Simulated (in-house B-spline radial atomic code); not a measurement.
**Tl⁺: ionisation energy by several methods**

Aim: the ionisation energy of Tl⁺ by several methods, each as the difference of two self-consistent energies (Tl⁺ and the next ion, [Xe] 4f14 5d10 6s1).

The numbers are computed with in-house B-spline radial atomic code version 1 (Dirac-Coulomb, several functionals; spherical all-electron atom at the radial basis limit), except any that are marked as measured or tabulated.

### 1 Starting point

```
element       : thallium (Z = 81)
charge        : +1
electrons     : 80
configuration : [Xe] 4f14 5d10 6s2
nucleus       : Fermi, rms radius 5.476 fm
```

The outer shells:

[Xe] 4f14 5d10 6s2
```
[Xe] core
4f [↑↓][↑↓][↑↓][↑↓][↑↓][↑↓][↑↓]
5d [↑↓][↑↓][↑↓][↑↓][↑↓]
6s [↑↓]
```

### 2 PW91

Input settings:

```ini
Z = 81
electrons = 80.0
configuration = [Xe] 4f14 5d10 6s2
hamiltonian = dirac
method = pw91,pw91
spin_polarised = False
nucleus = fermi
rms_radius = 5.4759
mass_number = 205
atomic_mass = 204.974427318
speed_of_light = 137.035999084
```

### 3 exchange-only LDA

Changes to the settings of step 2:

```diff
@@ -4,3 +4,3 @@
 hamiltonian = dirac
-method = pw91,pw91
+method = lda,
 spin_polarised = False
```

### 4 LDA (PW92)

Changes to the settings of step 3:

```diff
@@ -4,3 +4,3 @@
 hamiltonian = dirac
-method = lda,
+method = lda,pw
 spin_polarised = False
```

### 5 BLYP

Changes to the settings of step 4:

```diff
@@ -4,3 +4,3 @@
 hamiltonian = dirac
-method = lda,pw
+method = b88,lyp
 spin_polarised = False
```

### 6 OLYP

Changes to the settings of step 5:

```diff
@@ -4,3 +4,3 @@
 hamiltonian = dirac
-method = b88,lyp
+method = optx,lyp
 spin_polarised = False
```

### 7 relativistic LDA

Changes to the settings of step 6:

```diff
@@ -4,3 +4,3 @@
 hamiltonian = dirac
-method = optx,lyp
+method = lda_x_rel,vwn
 spin_polarised = False
```

**Question.** The tabulated ionisation energy is 20.4283 ± 0.0006 eV (measured; NIST Atomic Spectra Database). What does each method give, and which comes nearest?

As calculated:

| method | rung | total energy (hartree) | ΔSCF (eV) | −ε highest (eV) | ΔSCF less tabulated (eV) |
| --- | --- | --- | --- | --- | --- |
| exchange-only LDA | LDA | -20263.8658 | 19.921 | 15.436 (6s1/2) | -0.507 |
| LDA (PW92) | LDA | -20272.3238 | 21.186 | 16.677 (6s1/2) | +0.758 |
| relativistic LDA | LDA | -20229.8833 | 21.118 | 16.619 (6s1/2) | +0.690 |
| PW91 | GGA | -20285.2265 | 20.871 | 16.393 (6s1/2) | +0.443 |
| BLYP | GGA | -20284.4111 | 20.806 | 16.293 (6s1/2) | +0.378 |
| OLYP | GGA | -20290.3968 | 20.479 | 16.020 (6s1/2) | +0.051 |

**Reading.** Tables give 20.4283 ± 0.0006 eV (measured; NIST Atomic Spectra Database) for the ionisation energy. OLYP misses by +0.051 eV, the least, and LDA (PW92) by +0.758 eV (3.7 %), the most. Open shells are averaged (over orientations, and over spins where the run is restricted), while tables refer to the lowest levels. For the semilocal functionals minus the highest level recovers only 77 to 79 % of their own ΔSCF value, a mark of self-interaction.

**Sources of the measured values.**

NIST Atomic Spectra Database reports: ionisation energy of Tl⁺ 20.4283 eV.

Cost: 6 timed runs behind this took 3.2 to 3.4 s of wall time each (median 3.3 s), on one thread (processor not recorded).
